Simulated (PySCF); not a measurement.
**SiSe (SiSe): NMR shifts and electronic excitations at several levels of theory**

Aim: compute the NMR shifts and electronic excitations of SiSe (SiSe) (`[Si][Se]`) at several levels, and see how far they spread and what each costs.

The runs use PySCF 2.14.0, with density-fitted response routines of our own; the level of theory stands in each step. All values are computed, except where a source is named. Atoms count from 0, in the outputs and in this text.

**The experiment to reproduce.**

Liu, Meijer, Perez-Rios, Phys. Chem. Chem. Phys. 22 (2020) 24191 reports, for the gas: dipole moment 1.1 D.

The runs below are set against these values where they give the same quantity.

## Step 1: The starting structure

2 atoms, charge 0, multiplicity 1; geometry from: GFN2-xTB. The atoms were then displaced at random by about 0.01 Å, so the start is not that level's minimum.

Bonds of the start (Å): Si0–Se1 2.15.

## Step 2: Geometry optimisation at PBE0-D3(BJ)/def2-TZVP

Job settings and geometry (Å):

```
{"job": {"xc": "PBE0", "basis": "def2-TZVP", "d3": "d3bj", "grid": 2, "shake": 0.01, "kind": "geom"}, "charge": 0, "multiplicity": 1}
Si     1.084340    -0.028340     0.001210
Se    -1.066850    -0.000470    -0.013340
```

Command:

```bash
> OMP_NUM_THREADS=1 python probes_run.py task.json out
```

This one command runs all jobs of the session in turn.

Output:

```text
step   0  E = -2690.65560156  max force = 0.038993
step   1  E = -2690.65910867  max force = 0.002646
step   2  E = -2690.65912096  max force = 0.000534
step   3  E = -2690.65912145  max force = 0.000011
optimisation converged
```

Run time: 7 s. Hardware: 1 thread of Arm Neoverse V1, shared host; peak memory 0.33 GiB.

Relaxation path:

```
step  energy from step 0 (eV)  largest force component (eV/Å)
   0                   0.0000                          2.0051
   1                  -0.0954                          0.1361
   2                  -0.0958                          0.0275
   3                  -0.0958                          0.0006
```

The bond:

```
   bond  before (Å)  after (Å)  change (Å)
Si0–Se1       2.151      2.062      -0.090
```

The end geometry stands in the next job.

```
                         at the end point         value
  point group (found at 0.08 Å tolerance)         Cinfv
rotational constants (GHz, main isotopes)  5.738, 5.738
                        dipole moment (D)          1.43
```

## Step 3: Shielding tensors: PBE0/pcSseg-2

Job settings and geometry (Å):

```
{"job": {"kind": "nmr", "xc": "PBE0", "basis": "pcSseg-2"}, "charge": 0, "multiplicity": 1}
Si     1.039431    -0.027094     0.000539
Se    -1.021941    -0.001716    -0.012669
```

Level: GIAO PBE0/pcSseg-2 NMR shielding, non-relativistic, gas phase.

Output:

```text
coarse grid: 13744 points
cycle   1  E = -2690.6554876391  dE = -9.233e-01  |g| = 8.751e-01  |ddm| = 1.525e+00
cycle   2  E = -2690.4539932242  dE =  2.015e-01  |g| = 8.555e-01  |ddm| = 1.163e+00
cycle   3  E = -2690.5953543718  dE = -1.414e-01  |g| = 5.866e-01  |ddm| = 1.367e+00
cycle   4  E = -2690.7058132585  dE = -1.105e-01  |g| = 7.600e-02  |ddm| = 6.042e-01
cycle   5  E = -2690.7062079909  dE = -3.947e-04  |g| = 9.713e-03  |ddm| = 6.164e-02
cycle   6  E = -2690.7062375650  dE = -2.957e-05  |g| = 2.718e-03  |ddm| = 9.507e-03
cycle   7  E = -2690.7062393588  dE = -1.794e-06  |g| = 6.191e-04  |ddm| = 2.932e-03
final grid: 25000 points
cycle   8  E = -2690.7062304064  dE = -1.681e-08  |g| = 6.559e-04  |ddm| = 9.470e-04
cycle   9  E = -2690.7062303421  dE =  6.426e-08  |g| = 9.111e-04  |ddm| = 1.238e-03
cycle  10  E = -2690.7062304710  dE = -1.288e-07  |g| = 2.214e-04  |ddm| = 7.951e-04
cycle  11  E = -2690.7062304868  dE = -1.586e-08  |g| = 3.024e-05  |ddm| = 2.182e-04
cycle  12  E = -2690.7062304872  dE = -3.834e-10  |g| = 3.008e-06  |ddm| = 3.781e-05
converged SCF energy = -2690.7062304872

GIAO shielding tensors (ppm)
atom      isotropic    diamagn.    paramagn.     s11        s22        s33       span
  0 Si    -165.928     877.491   -1043.419   -690.090   -690.089    882.396   1572.486
  1 Se     297.320    3004.901   -2707.581  -1057.532  -1057.529   3007.021   4064.553
```

Wall time 4 s (1 thread of Arm Neoverse V1, shared host); peak memory 0.51 GiB.

Shifts follow as δ = σ(reference) − σ, with reference shieldings (ppm) from runs at the same level and on the same kind of geometry: 29Si TMS 342.2, 77Se Me2Se 1775. The references are single molecules in the gas phase.

```
atoms            environment  σ (ppm)  δ (ppm)
  Si0   silicon bonded to Se   -165.9    508.1
  Se1  selenium bonded to Si      297     1478
```

Charges from the same density, by scheme (e):

```
atoms  Mulliken    IAO  Hirshfeld  ESP fit
  Si0      0.40   0.23       0.18     0.15
  Se1     -0.40  -0.23      -0.18    -0.15
```

Mayer bond orders: Si0–Se1 2.26.

## Step 4: Excited states and response: PBE0/aug-cc-pVTZ

Job settings and geometry (Å):

```
{"job": {"kind": "uv", "xc": "PBE0", "basis": "aug-cc-pVTZ", "ip": false, "dynamic": true}, "charge": 0, "multiplicity": 1}
Si     1.039431    -0.027094     0.000539
Se    -1.021941    -0.001716    -0.012669
```

With the program's defaults for keys left out, this is: TDDFT PBE0/aug-cc-pVTZ, vertical, gas phase, core orbitals frozen in the response.

Output:

```text
coarse grid: 13744 points
cycle   1  E = -2690.6622866306  dE = -7.360e-01  |g| = 3.254e-01  |ddm| = 2.892e+00
cycle   2  E = -2690.3970452193  dE =  2.652e-01  |g| = 8.767e-01  |ddm| = 2.086e+00
cycle   3  E = -2690.7049983576  dE = -3.080e-01  |g| = 7.233e-02  |ddm| = 1.409e+00
cycle   4  E = -2690.7053889658  dE = -3.906e-04  |g| = 1.175e-02  |ddm| = 9.108e-02
cycle   5  E = -2690.7054140758  dE = -2.511e-05  |g| = 1.366e-03  |ddm| = 1.483e-02
cycle   6  E = -2690.7054150206  dE = -9.449e-07  |g| = 1.565e-04  |ddm| = 3.897e-03
final grid: 25000 points
cycle   7  E = -2690.7053912759  dE =  2.593e-08  |g| = 3.112e-04  |ddm| = 8.930e-04
cycle   8  E = -2690.7053911170  dE =  1.589e-07  |g| = 7.352e-04  |ddm| = 1.664e-03
cycle   9  E = -2690.7053913127  dE = -1.956e-07  |g| = 2.231e-05  |ddm| = 1.137e-03
cycle  10  E = -2690.7053913128  dE = -1.601e-10  |g| = 4.444e-06  |ddm| = 3.363e-05
converged SCF energy = -2690.7053913128

Static polarisability (au): isotropic 57.966, principal 47.175 47.175 79.548

Singlet excitations
state   eV       nm        f      main configurations
  1   3.7071    334.5   0.00000   H-1->L 0.47, H-2->L+1 0.47
  2   3.9410    314.6   0.00000   H-2->L+1 0.47, H-1->L 0.47
  3   3.9410    314.6   0.00000   H-2->L 0.47, H-1->L+1 0.47
  4   4.0664    304.9   0.01378   H->L 0.98
  5   4.0664    304.9   0.01378   H->L+1 0.98
  6   5.5966    221.5   0.15663   H-1->L+1 0.39, H-2->L 0.39, H->L+2 0.09
  7   6.9191    179.2   0.08469   H-1->L+2 0.91
  8   6.9191    179.2   0.08469   H-2->L+2 0.91
  9   7.2366    171.3   0.35178   H->L+2 0.76, H->L+3 0.14
 10   7.3090    169.6   0.36926   H->L+3 0.84, H->L+2 0.12

Triplet excitations (Tamm-Dancoff, eV): 2.9131 2.9395 2.9395 3.2248
```

It took 3.4 s on 1 thread of Arm Neoverse V1, shared host; peak memory 0.39 GiB.

The orbitals next to the gap, with their largest atomic shares:

```
orbital      eV               atoms
 HOMO−3  -12.28  Se1 52 %, Si0 48 %
 HOMO−2   -7.88  Se1 66 %, Si0 34 %
 HOMO−1   -7.88  Se1 66 %, Si0 34 %
   HOMO   -7.82  Si0 58 %, Se1 42 %
   LUMO   -2.48  Si0 67 %, Se1 33 %
 LUMO+1   -2.48  Si0 67 %, Se1 33 %
 LUMO+2    0.16  Si0 75 %, Se1 25 %
```

With each of the 10 states as a Gaussian band of 0.4 eV half-width at 1/e, the curve within the window shown has maxima at 305 nm (ε 1,100), 222 nm (ε 6,300), 171 nm (ε 32,000) L/(mol cm). Beyond the last state computed it falls off for lack of states. The curve at chosen wavelengths:

```json
{"nm": "163", "ε (L/mol/cm)": "14856"}
{"nm": "172", "ε (L/mol/cm)": "32290"}
{"nm": "182", "ε (L/mol/cm)": "14321"}
{"nm": "191", "ε (L/mol/cm)": "2933"}
{"nm": "201", "ε (L/mol/cm)": "1034"}
{"nm": "210", "ε (L/mol/cm)": "3504"}
{"nm": "220", "ε (L/mol/cm)": "6278"}
{"nm": "229", "ε (L/mol/cm)": "5166"}
{"nm": "239", "ε (L/mol/cm)": "2244"}
{"nm": "248", "ε (L/mol/cm)": "693"}
{"nm": "257", "ε (L/mol/cm)": "185"}
{"nm": "267", "ε (L/mol/cm)": "160"}
{"nm": "276", "ε (L/mol/cm)": "361"}
{"nm": "286", "ε (L/mol/cm)": "709"}
{"nm": "295", "ε (L/mol/cm)": "992"}
{"nm": "305", "ε (L/mol/cm)": "1116"}
{"nm": "314", "ε (L/mol/cm)": "1024"}
{"nm": "323", "ε (L/mol/cm)": "808"}
{"nm": "333", "ε (L/mol/cm)": "536"}
{"nm": "342", "ε (L/mol/cm)": "332"}
{"nm": "352", "ε (L/mol/cm)": "176"}
{"nm": "361", "ε (L/mol/cm)": "92"}
{"nm": "371", "ε (L/mol/cm)": "42"}
{"nm": "380", "ε (L/mol/cm)": "20"}
{"nm": "390", "ε (L/mol/cm)": "8"}
{"nm": "399", "ε (L/mol/cm)": "4"}
```

Ground-state properties from the same run:

```
           property  computed  measured
  dipole moment (D)      1.38      1.10
polarisability (Å³)      8.59         –
 HOMO–LUMO gap (eV)      5.34         –
      −ε(HOMO) (eV)      7.82         –
C6 with itself (au)       895         –
```

Measured: gas; Liu, Meijer, Perez-Rios, Phys. Chem. Chem. Phys. 22 (2020) 24191.

## Step 5: Excited states and response: CAM-B3LYP/aug-cc-pVTZ

Job settings and geometry (Å):

```
{"job": {"kind": "uv", "xc": "CAM-B3LYP", "basis": "aug-cc-pVTZ", "ip": false, "dynamic": false}, "charge": 0, "multiplicity": 1}
Si     1.039431    -0.027094     0.000539
Se    -1.021941    -0.001716    -0.012669
```

With the program's defaults for keys left out, this is: TDDFT CAM-B3LYP/aug-cc-pVTZ, vertical, gas phase, core orbitals frozen in the response.

Output:

```text
coarse grid: 13744 points
cycle   1  E = -2691.1867135169  dE = -7.807e-01  |g| = 3.526e-01  |ddm| = 2.800e+00
cycle   2  E = -2691.1062361908  dE =  8.048e-02  |g| = 5.989e-01  |ddm| = 1.671e+00
cycle   3  E = -2691.2372312484  dE = -1.310e-01  |g| = 7.217e-02  |ddm| = 9.410e-01
cycle   4  E = -2691.2376325898  dE = -4.013e-04  |g| = 9.824e-03  |ddm| = 7.860e-02
cycle   5  E = -2691.2376596657  dE = -2.708e-05  |g| = 1.912e-03  |ddm| = 1.929e-02
cycle   6  E = -2691.2376608871  dE = -1.221e-06  |g| = 5.696e-04  |ddm| = 4.685e-03
final grid: 25000 points
cycle   7  E = -2691.2376430765  dE = -1.706e-08  |g| = 5.353e-04  |ddm| = 1.590e-03
cycle   8  E = -2691.2376429920  dE =  8.453e-08  |g| = 7.492e-04  |ddm| = 1.885e-03
cycle   9  E = -2691.2376431765  dE = -1.845e-07  |g| = 8.307e-05  |ddm| = 1.126e-03
cycle  10  E = -2691.2376431779  dE = -1.410e-09  |g| = 8.563e-06  |ddm| = 8.510e-05
cycle  11  E = -2691.2376431780  dE = -7.003e-11  |g| = 5.578e-06  |ddm| = 2.980e-05
converged SCF energy = -2691.2376431780

Static polarisability (au): isotropic 57.824, principal 47.191 47.191 79.089

Singlet excitations
state   eV       nm        f      main configurations
  1   3.6174    342.7   0.00000   H->L 0.49, H-1->L+1 0.49
  2   3.8935    318.4   0.00000   H-1->L+1 0.46, H->L 0.46
  3   3.8935    318.4   0.00000   H->L+1 0.46, H-1->L 0.46
  4   4.0418    306.8   0.01376   H-2->L 0.98
  5   4.0418    306.8   0.01376   H-2->L+1 0.98
  6   5.6145    220.8   0.16456   H-1->L 0.42, H->L+1 0.42
  7   6.8771    180.3   0.10028   H->L+2 0.65, H->L+3 0.24, H->L+9 0.08
  8   6.8771    180.3   0.10028   H-1->L+2 0.65, H-1->L+3 0.24, H-1->L+9 0.08
  9   7.2897    170.1   0.12464   H-2->L+3 0.60, H-2->L+2 0.30
 10   7.3512    168.7   0.05639   H->L+3 0.64, H->L+2 0.18

Triplet excitations (Tamm-Dancoff, eV): 3.0003 3.0107 3.0107 3.2649
```

It took 3.6 s on 1 thread of Arm Neoverse V1, shared host; peak memory 0.4 GiB.

Key values: HOMO -9.01 eV, LUMO -1.45 eV; lowest singlet 3.62 eV.

## Step 6: Ultraviolet spectrum: wB97X-D/aug-cc-pVTZ

Job settings and geometry (Å):

```
{"job": {"kind": "uv", "xc": "wB97X-D", "basis": "aug-cc-pVTZ", "ip": true, "dynamic": false}, "charge": 0, "multiplicity": 1}
Si     1.039431    -0.027094     0.000539
Se    -1.021941    -0.001716    -0.012669
```

With the program's defaults for keys left out, this is: TDDFT wB97X-D/aug-cc-pVTZ, vertical, gas phase, core orbitals frozen in the response.

Output:

```text
coarse grid: 13744 points
cycle   1  E = -2691.1124285993  dE = -8.122e-01  |g| = 3.414e-01  |ddm| = 2.811e+00
cycle   2  E = -2691.0834853954  dE =  2.894e-02  |g| = 4.745e-01  |ddm| = 1.487e+00
cycle   3  E = -2691.1617802588  dE = -7.829e-02  |g| = 6.039e-02  |ddm| = 7.617e-01
cycle   4  E = -2691.1620880462  dE = -3.078e-04  |g| = 9.636e-03  |ddm| = 6.939e-02
cycle   5  E = -2691.1621248249  dE = -3.678e-05  |g| = 1.704e-03  |ddm| = 2.470e-02
cycle   6  E = -2691.1621263403  dE = -1.515e-06  |g| = 4.503e-04  |ddm| = 6.821e-03
final grid: 25000 points
cycle   7  E = -2691.1619569847  dE = -2.136e-07  |g| = 1.882e-04  |ddm| = 6.452e-03
cycle   8  E = -2691.1619569997  dE = -1.504e-08  |g| = 8.363e-05  |ddm| = 7.858e-04
cycle   9  E = -2691.1619570021  dE = -2.415e-09  |g| = 3.833e-05  |ddm| = 1.905e-04
cycle  10  E = -2691.1619570028  dE = -6.844e-10  |g| = 2.167e-05  |ddm| = 9.978e-05
converged SCF energy = -2691.1619570028

Static polarisability (au): isotropic 58.492, principal 47.984 47.984 79.508

Singlet excitations
state   eV       nm        f      main configurations
  1   3.6647    338.3   0.00000   H-2->L+1 0.45, H-1->L 0.45
  2   3.9022    317.7   0.00000   H-2->L+1 0.45, H-1->L 0.45
  3   3.9026    317.7   0.00000   H-2->L 0.45, H-1->L+1 0.45
  4   4.0558    305.7   0.01440   H->L 0.98
  5   4.0559    305.7   0.01440   H->L+1 0.98
  6   5.6245    220.4   0.17399   H-2->L 0.39, H-1->L+1 0.39
  7   6.9573    178.2   0.12704   H-1->L+2 0.49, H-1->L+3 0.32, H-1->L+9 0.11
  8   6.9573    178.2   0.12704   H-2->L+2 0.49, H-2->L+3 0.32, H-2->L+9 0.11
  9   7.3864    167.9   0.43270   H->L+2 0.59, H->L+3 0.23
 10   7.4184    167.1   0.34006   H->L+3 0.66, H->L+2 0.23

Triplet excitations (Tamm-Dancoff, eV): 3.0141 3.0675 3.0675 3.3131
Vertical ionisation energy (delta-SCF) = 10.1269 eV
Vertical electron affinity (delta-SCF) = 0.6371 eV
```

Run time: 10 s. Hardware: 1 thread of Arm Neoverse V1, shared host; peak memory 0.4 GiB.

Key values: HOMO -9.61 eV, LUMO -0.81 eV; lowest singlet 3.66 eV.

## Step 7: Comparing the runs: electronic excitations

Excitations and ground-state properties, with basis size and wall time:

```
                  run  lowest singlet (eV)  brightest (eV)      f  gap (eV)  α (Å³)  μ (D)  functions   time
     PBE0/aug-cc-pVTZ                 3.71            7.31  0.369      5.34    8.59   1.38        109  3.4 s
CAM-B3LYP/aug-cc-pVTZ                 3.62            5.61  0.165      7.56    8.57   1.62        109  3.6 s
  wB97X-D/aug-cc-pVTZ                 3.66            7.39  0.433      8.80    8.67   1.45        109   10 s
```

Measured dipole: 1.10 D (gas; Liu, Meijer, Perez-Rios, Phys. Chem. Chem. Phys. 22 (2020) 24191).

## Step 8: Results

| quantity | value |
| --- | --- |
| point group | Cinfv |
| rotational constants (main isotopes) | 5.74, 5.74 GHz |
| 29Si shifts against TMS (PBE0/pcSseg-2) | 508.1 ppm |
| 77Se shifts against Me2Se (PBE0/pcSseg-2) | 1478 ppm |
| lowest singlet (PBE0/aug-cc-pVTZ) | 3.71 eV (334 nm), f = 0.000 |
| brightest single state of those computed | state 10, 7.31 eV, f = 0.369 |
| lowest triplet | 2.91 eV |
| range of the lowest singlet | 3.62 to 3.71 eV |

In words: Single values in the summary come from the first run of each kind that ended normally (PBE0/pcSseg-2; PBE0/aug-cc-pVTZ), which need not be the best level. The optimisation took 3 steps and gained 0.096 eV; among the close pairs (by a distance rule), Si0–Se1 changed most, from 2.151 to 2.062 Å. At PBE0/pcSseg-2: Shielding is most anisotropic at Se1 (span 4065 ppm, paramagnetic term -2708 ppm). The first singlet state (HOMO−1→LUMO 0.47, HOMO−2→LUMO+1 0.47) lies at 3.71 eV and is dark; of the 10 states computed, the strongest absorption comes from state 10 at 7.31 eV (the last computed, so partners may be missing). The lowest triplet lies 0.79 eV below the lowest singlet (triplets in Tamm-Dancoff, singlets in full TDDFT). The dipole moment, 1.38 D, compares with 1.10 D measured. The lowest singlet runs from 3.62 eV (CAM-B3LYP/aug-cc-pVTZ) to 3.71 eV (PBE0/aug-cc-pVTZ), while the orbital gap spans 5.34 to 8.80 eV: the excitation energy moves far less from run to run than the orbital gap does. The lowest state need not be the same one in every run. The runs solved for a few states only, so the brightest column depends on that window. For the measured dipole, PBE0/aug-cc-pVTZ misses least (0.28 D, 3.4 s) and CAM-B3LYP/aug-cc-pVTZ most (0.52 D, 3.6 s). Spin-orbit coupling is left out, which matters for shieldings and couplings at and beside the heavy atoms. One molecule ranks no method: errors cancel, and vibration and temperature are missing from all runs.
